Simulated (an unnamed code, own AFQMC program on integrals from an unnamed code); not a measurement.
# SiGeH2 (singlet): AFQMC on the coupled-cluster ladder, cc-pVDZ, part 2 of 3

Earlier steps stand in the parts before.

## (14) PBE0 (unrestricted)

Contents of in.yaml:

```yaml
crystal:
  periodic: [false, false, false]
  atoms:
    - {symbol: Si, position_ang: [0.000000, 0.000000, 1.577849]}
    - {symbol: Ge, position_ang: [0.000000, 0.000000, -0.676984]}
    - {symbol: H, position_ang: [0.000000, 1.233043, 2.411565]}
    - {symbol: H, position_ang: [0.000000, -1.233043, 2.411565]}
basis:
  gaussian: {orbitals: def2-TZVP}
magnetization: {spin_polarized: true, initial_magnetization: 0}
hamiltonian: {xc: {name: PBE0}}
output: {orbitals: {seedname: orbitals}}
```

The run is started by

```
dft run in.yaml --threads 1 --pin off --events-out ev --progress --plain --max-ram 1843MiB
```

Log (excerpt; [...] marks lines left out):

```text
Functional definition: PBE0
  name "PBE0"
  cite "Adamo & Barone, J. Chem. Phys. 110, 6158 (1999) doi:10.1063/1.478522"
  cite "Perdew, Burke & Ernzerhof, Phys. Rev. Lett. 77, 3865 (1996) doi:10.1103/PhysRevLett.77.3865"
  parent pbe
[...]
757 factors; their error is unknown
[...]
mean field -64415.91302996 eV, -2367.2411411770 hartree, gradient 3.6e-6 eV, S^2 0.187194; 6 other end points of the search recorded, 0 dependent functions left out
reference -64415.91305372 eV, -2367.2411420501 hartree; 24, 24 occupied and 73, 73 virtual orbitals, 757 factors
Total energy: -64415.91305372 eV, -2367.2411420501 hartree
```

Run time: 16 s. Hardware: 1 thread of Arm Neoverse V2, shared host; peak memory 0.28 GiB.

From the report: ⟨S²⟩ of the determinant 0.187 (pure singlet: 0.00).

## (15) B3LYP (unrestricted)

Edit in.yaml of step 14 so:

```diff
@@ -10,3 +10,2 @@
 magnetization: {spin_polarized: true, initial_magnetization: 0}
-hamiltonian: {xc: {name: PBE0}}
-output: {orbitals: {seedname: orbitals}}
+hamiltonian: {xc: {name: B3LYP}}
```

The command is unchanged.

Log (excerpt; [...] marks lines left out):

```text
Functional definition: B3LYP
  name "B3LYP"
  cite "Stephens, Devlin, Chabalowski & Frisch, J. Phys. Chem. 98, 11623 (1994) doi:10.1021/j100096a001"
  cite "Becke, Phys. Rev. A 38, 3098 (1988) doi:10.1103/PhysRevA.38.3098"
  cite "Lee, Yang & Parr, Phys. Rev. B 37, 785 (1988) doi:10.1103/PhysRevB.37.785"
  cite "Vosko, Wilk & Nusair, Can. J. Phys. 58, 1200 (1980) doi:10.1139/p80-159"
[...]
738 factors; their error is unknown
[...]
mean field -64428.40930571 eV, -2367.7003708405 hartree, gradient 7.2e-6 eV, S^2 0.082914; 8 other end points of the search recorded, 0 dependent functions left out
reference -64428.40951500 eV, -2367.7003785318 hartree; 24, 24 occupied and 73, 73 virtual orbitals, 738 factors
Total energy: -64428.40951500 eV, -2367.7003785318 hartree
```

Run time: 19 s. Hardware: 1 thread of Arm Neoverse V2, shared host; peak memory 0.27 GiB.

From the report: ⟨S²⟩ of the determinant 0.083 (pure singlet: 0.00).

## (16) wB97M-V (unrestricted)

Edit in.yaml of step 15 so:

```diff
@@ -10,2 +10,3 @@
 magnetization: {spin_polarized: true, initial_magnetization: 0}
-hamiltonian: {xc: {name: B3LYP}}
+hamiltonian: {xc: {name: wB97M-V}}
+output: {orbitals: {seedname: orbitals}}
```

Same command.

Log (excerpt; [...] marks lines left out):

```text
Functional definition: wB97M-V
  name "wB97M-V"
  cite "Mardirossian & Head-Gordon, J. Chem. Phys. 144, 214110 (2016) doi:10.1063/1.4952647"
  cite "Becke, J. Chem. Phys. 107, 8554 (1997) doi:10.1063/1.475007"
  cite "Vydrov & Van Voorhis, J. Chem. Phys. 133, 244103 (2010) doi:10.1063/1.3521275"
  # Of w^i u^j: cxij and so on, Table III.
[...]
  gx(w, u) = 1 - cx + cx01*u + cx10*w
[...]
      + integral(e_c_pw_mod_opposite_spin*gos(b97_w_opposite, b97_u_opposite)) + vv10(b, c)
726 factors; their error is unknown
157 factors; integrals over basis functions are off by at most 8.7e-5 eV
[...]
mean field -64422.54695976 eV, -2367.4849336005 hartree, gradient 7.3e-6 eV, S^2 0.000000; 3 other end points of the search recorded, 0 dependent functions left out
reference -64422.54699762 eV, -2367.4849349919 hartree; 24, 24 occupied and 73, 73 virtual orbitals, 726 factors
Total energy: -64422.54699762 eV, -2367.4849349919 hartree
```

Run time: 39 s. Hardware: 1 thread of Arm Neoverse V2, shared host; peak memory 0.43 GiB.

From the report: ⟨S²⟩ of the determinant 0.000 (pure singlet: 0.00).

## (17) B2PLYP (unrestricted)

Edit in.yaml of step 16 so:

```diff
@@ -10,3 +10,3 @@
 magnetization: {spin_polarized: true, initial_magnetization: 0}
-hamiltonian: {xc: {name: wB97M-V}}
-output: {orbitals: {seedname: orbitals}}
+hamiltonian: {xc: {name: B2PLYP}}
+correlation: {electrons: outside_noble_gas}
```

Same command.

Log (excerpt; [...] marks lines left out):

```text
Functional definition: B2PLYP
  name "B2PLYP"
  cite "Grimme, J. Chem. Phys. 124, 034108 (2006) doi:10.1063/1.2148954"
  cite "Becke, Phys. Rev. A 38, 3098 (1988) doi:10.1103/PhysRevA.38.3098"
  cite "Lee, Yang & Parr, Phys. Rev. B 37, 785 (1988) doi:10.1103/PhysRevB.37.785"
[...]
642 factors; integrals over basis functions are off by at most 1.3e-3 eV
[...]
mean field -64409.97042237 eV, -2367.0227543760 hartree, gradient 3.0e-6 eV, S^2 0.258383; 9 other end points of the search recorded, 0 dependent functions left out
19 core orbitals not correlated: weight in the atoms' cores, before any rotation towards them, 1.000 or more for the frozen orbitals, at most 0.000 for the correlated occupied ones
reference -64409.97055511 eV, -2367.0227592541 hartree; 5, 5 occupied and 73, 73 virtual orbitals, 642 factors
second order -6.76614570 eV of doubles, -0.00000000 eV of singles
Total energy: -64411.79741444 eV, -2367.0898950965 hartree
```

Wall time 20 s (1 thread of Arm Neoverse V2, shared host).

From the report: ⟨S²⟩ of the determinant 0.258 (pure singlet: 0.00).

## (18) Phaseless AFQMC, CISD trial on RHF

It reads the integrals that the CCSD(T) run on this determinant wrote.

The run is started by

```
afqmc ham --method phaseless --trial cisd --walkers 70 --populations 1 --least-time 40 --time-step 0.005 --steps-per-block 50 --equilibration-blocks 28 --max-blocks 300 --target-error 0.00038 --factor-cut 1e-05 --seed 8806 --release-times 0.24,0.51,0.99,1.62,2.4 --release-step 0.03 --release-every 4 --taylor-order 6
```

Log:

```text
orbitals 36  electrons 5 5  factors 276 of 598
reference energy -2365.35445907 Eh
CCSD correlation -0.20422567 Eh in 12 cycles, weight of the determinant in the CISD state 0.8412
energy of the start -2365.558685 Eh
 block  time / (1/Eh)  mean weight  energy / Eh
     1     0.250  0.9978  -2365.555289
     2     0.500  0.9987  -2365.556055
     3     0.750  1.0003  -2365.557929
     4     1.000  1.0011  -2365.559702
     5     1.250  1.0007  -2365.558297
     6     1.500  0.9983  -2365.562119
     7     1.750  0.9996  -2365.564087
     8     2.000  1.0000  -2365.565794
     9     2.250  0.9993  -2365.568085
    10     2.500  1.0000  -2365.564852
    17     4.250  0.9994  -2365.565778
    25     6.250  1.0001  -2365.566113
    33     8.250  0.9977  -2365.565387
    41    10.250  1.0009  -2365.566991
    49    12.250  0.9985  -2365.570895
    57    14.250  1.0008  -2365.571025
    65    16.250  0.9992  -2365.563928
    73    18.250  0.9977  -2365.568596
    81    20.250  0.9995  -2365.571667
    89    22.250  1.0009  -2365.575781
    97    24.250  1.0001  -2365.565113
   105    26.250  1.0006  -2365.563621
   113    28.250  1.0014  -2365.570304
   121    30.250  1.0000  -2365.564164
   129    32.250  0.9992  -2365.563562
   137    34.250  0.9994  -2365.570339
   145    36.250  1.0002  -2365.570043
   153    38.250  1.0002  -2365.562572
   161    40.250  1.0005  -2365.571695
   169    42.250  0.9987  -2365.565608
   177    44.250  1.0000  -2365.567503
   185    46.250  1.0012  -2365.567360
   193    48.250  0.9980  -2365.568151
   201    50.250  1.0000  -2365.567631
   209    52.250  0.9995  -2365.563253
   217    54.250  0.9997  -2365.564690
   225    56.250  0.9980  -2365.564816
   233    58.250  0.9996  -2365.563135
   241    60.250  0.9997  -2365.566937
   249    62.250  1.0004  -2365.574047
   257    64.250  0.9985  -2365.572671
   265    66.250  0.9980  -2365.568007
   273    68.250  0.9996  -2365.567439
   281    70.250  0.9988  -2365.570303
   289    72.250  0.9984  -2365.562212
   297    74.250  1.0008  -2365.569931
   305    76.250  0.9993  -2365.578760
   313    78.250  1.0008  -2365.565416
   321    80.250  0.9989  -2365.561597
blocks merged  error / Eh  count
     1  0.000237  300
     2  0.000306  150
     4  0.000380  75
     8  0.000462  37
    16  0.000603  18
    32  0.000546  9
released: time / (1/Eh)  energy / Eh  error  mean overlap
  0.24  -2365.568717  0.000702  0.9963
  0.51  -2365.568691  0.000640  1.0012
  0.99  -2365.568386  0.000501  0.9900
  1.62  -2365.569632  0.000693  0.9667
  2.40  -2365.569674  0.000551  0.9444
energy -2365.568324 +/- 0.000603 Eh
```

Hardware: 1 thread of Arm Neoverse V2, shared host.

Energy -64370.3934 ± 0.0164 eV. The run doesn't count as converged. Caveats: constraint bias not in the error; error not settled; error above the target.

## (19) Phaseless AFQMC, single-determinant trial on RHF

It reads the integrals that the CCSD(T) run on this determinant wrote.

The run is started by

```
afqmc ham --method phaseless --trial hf --walkers 140 --populations 1 --least-time 40 --time-step 0.005 --steps-per-block 20 --equilibration-blocks 112 --max-blocks 600 --target-error 0.00114 --factor-cut 1e-05 --seed 523 --taylor-order 6
```

Log:

```text
orbitals 36  electrons 5 5  factors 276 of 598
reference energy -2365.35445907 Eh
CCSD correlation -0.20422567 Eh in 12 cycles, weight of the determinant in the CISD state 0.8412
energy of the start -2365.354459 Eh
 block  time / (1/Eh)  mean weight  energy / Eh
     1     0.100  1.0000  -2365.385730
     2     0.200  1.0015  -2365.407963
     3     0.300  1.0005  -2365.429523
     4     0.400  1.0009  -2365.445008
     5     0.500  1.0021  -2365.456665
     6     0.600  1.0012  -2365.468633
     7     0.700  0.9989  -2365.476546
     8     0.800  1.0001  -2365.489532
     9     0.900  1.0018  -2365.493303
    10     1.000  1.0010  -2365.504105
    18     1.800  0.9997  -2365.546920
    35     3.500  1.0010  -2365.572289
    52     5.200  1.0004  -2365.562293
    69     6.900  1.0005  -2365.561264
    86     8.600  0.9993  -2365.541132
   103    10.300  1.0010  -2365.593437
   120    12.000  1.0004  -2365.557675
   137    13.700  0.9998  -2365.558803
   154    15.400  1.0000  -2365.581065
   171    17.100  0.9988  -2365.576098
   188    18.800  1.0002  -2365.554542
   205    20.500  0.9999  -2365.596408
   222    22.200  1.0005  -2365.564458
   239    23.900  1.0000  -2365.565249
   256    25.600  0.9982  -2365.576469
   273    27.300  0.9996  -2365.573269
   290    29.000  1.0006  -2365.574058
   307    30.700  0.9983  -2365.559491
   324    32.400  0.9989  -2365.551774
   341    34.100  1.0003  -2365.559695
   358    35.800  1.0002  -2365.590936
   375    37.500  1.0018  -2365.544496
   392    39.200  1.0001  -2365.567206
   409    40.900  0.9988  -2365.581348
   426    42.600  1.0002  -2365.567133
   443    44.300  1.0009  -2365.559838
   460    46.000  1.0000  -2365.573560
   477    47.700  0.9994  -2365.555986
   494    49.400  1.0001  -2365.569376
   511    51.100  1.0011  -2365.584568
   528    52.800  1.0003  -2365.576980
   545    54.500  1.0012  -2365.567691
   562    56.200  1.0002  -2365.587725
   579    57.900  0.9995  -2365.568759
   596    59.600  1.0020  -2365.545751
   613    61.300  0.9991  -2365.544716
   630    63.000  1.0000  -2365.581664
   647    64.700  1.0009  -2365.580788
   664    66.400  0.9988  -2365.590872
   681    68.100  1.0008  -2365.583833
   698    69.800  0.9993  -2365.579834
blocks merged  error / Eh  count
     1  0.000785  600
     2  0.001034  300
     4  0.001379  150
     8  0.001726  75
    16  0.002122  37
    32  0.002825  18
    64  0.003271  9
energy -2365.569604 +/- 0.002825 Eh
```

Energy -64370.4282 ± 0.0769 eV. The run doesn't count as converged. Caveats: constraint bias not in the error; error not settled; error above the target.

## (20) Free-projection AFQMC, CISD trial on RHF

It reads the integrals that the CCSD(T) run on this determinant wrote.

The run is started by

```
afqmc ham --method free --trial cisd --walkers 70 --time-step 0.03 --max-blocks 80 --target-error 0.00038 --factor-cut 1e-05 --seed 9839 --times 0,0.21,0.42,0.81,1.2,1.8,2.4,3 --taylor-order 8
```

Log:

```text
orbitals 36  electrons 5 5  factors 276 of 598
reference energy -2365.35445907 Eh
CCSD correlation -0.20422567 Eh in 12 cycles, weight of the determinant in the CISD state 0.8412
repeat  energy at the last time / Eh  error
    10  -2365.568828  0.001461
    20  -2365.568302  0.000881
    30  -2365.568083  0.000724
    40  -2365.567887  0.000621
    50  -2365.568006  0.000542
    60  -2365.567891  0.000467
    70  -2365.567807  0.000417
    80  -2365.567897  0.000393
time / (1/Eh)  energy / Eh  error  mean overlap
  0.00  -2365.558407  0.000246  1.1884
  0.21  -2365.561512  0.000253  1.1886
  0.42  -2365.563699  0.000245  1.1821
  0.81  -2365.566014  0.000263  1.1789
  1.20  -2365.566959  0.000322  1.1920
  1.80  -2365.568157  0.000329  1.2072
  2.40  -2365.567949  0.000380  1.2397
  3.00  -2365.567897  0.000393  1.2588
energy -2365.567897 +/- 0.000393 Eh
```

Hardware: 1 thread of Arm Neoverse V2, shared host.

Energy -64370.3817 ± 0.0107 eV. Caveats: remainder of the start not in the error.

## (21) Phaseless AFQMC, CISD trial on RHF (settings varied)

It reads the integrals that the CCSD(T) run on this determinant wrote.

The run is started by

```
afqmc ham --method phaseless --trial cisd --walkers 80 --populations 1 --least-time 40 --time-step 0.0025 --steps-per-block 10 --equilibration-blocks 240 --max-blocks 800 --target-error 0.00076 --factor-cut 1e-05 --seed 9531 --taylor-order 6
```

Log:

```text
orbitals 36  electrons 5 5  factors 276 of 598
reference energy -2365.35445907 Eh
CCSD correlation -0.20422567 Eh in 12 cycles, weight of the determinant in the CISD state 0.8412
energy of the start -2365.558685 Eh
 block  time / (1/Eh)  mean weight  energy / Eh
     1     0.025  0.9999  -2365.558017
     2     0.050  0.9999  -2365.557432
     3     0.075  0.9997  -2365.556972
     4     0.100  1.0006  -2365.556582
     5     0.125  0.9995  -2365.556253
     6     0.150  0.9999  -2365.555859
     7     0.175  1.0002  -2365.555623
     8     0.200  1.0004  -2365.555454
     9     0.225  0.9992  -2365.555384
    10     0.250  1.0001  -2365.555220
    27     0.675  0.9999  -2365.555903
    53     1.325  0.9999  -2365.559614
    79     1.975  0.9998  -2365.560262
   105     2.625  1.0003  -2365.564629
   131     3.275  1.0001  -2365.570616
   157     3.925  0.9997  -2365.572733
   183     4.575  0.9998  -2365.566441
   209     5.225  0.9990  -2365.564956
   235     5.875  1.0002  -2365.568677
   261     6.525  0.9996  -2365.570907
   287     7.175  1.0001  -2365.565085
   313     7.825  0.9997  -2365.568632
   339     8.475  1.0002  -2365.564243
   365     9.125  1.0007  -2365.566014
   391     9.775  0.9992  -2365.561260
   417    10.425  0.9995  -2365.568424
   443    11.075  0.9996  -2365.570072
   469    11.725  1.0001  -2365.577233
   495    12.375  1.0002  -2365.575988
   521    13.025  0.9999  -2365.569353
   547    13.675  1.0007  -2365.565875
   573    14.325  0.9999  -2365.568771
   599    14.975  1.0004  -2365.565635
   625    15.625  1.0004  -2365.576835
   651    16.275  1.0003  -2365.568755
   677    16.925  0.9995  -2365.570987
   703    17.575  1.0001  -2365.574594
   729    18.225  0.9998  -2365.573491
   755    18.875  1.0007  -2365.577108
   781    19.525  1.0003  -2365.576392
   807    20.175  1.0000  -2365.574941
   833    20.825  0.9994  -2365.567639
   859    21.475  1.0003  -2365.572269
   885    22.125  1.0001  -2365.569890
   911    22.775  1.0001  -2365.574209
   937    23.425  1.0003  -2365.566591
   963    24.075  0.9998  -2365.564564
   989    24.725  0.9996  -2365.568683
  1015    25.375  0.9996  -2365.569296
blocks merged  error / Eh  count
     1  0.000149  800
     2  0.000209  400
     4  0.000290  200
     8  0.000400  100
    16  0.000544  50
    32  0.000711  25
    64  0.000938  12
energy -2365.570231 +/- 0.000711 Eh
```

Hardware: 1 thread of Arm Neoverse V2, shared host.

Energy -64370.4453 ± 0.0194 eV. The run doesn't count as converged. Caveats: constraint bias not in the error; error not settled. The error still grows with block length (0.0148 to 0.0255 eV), so the bar may be too small.

(Continued in part 3 of 3.)
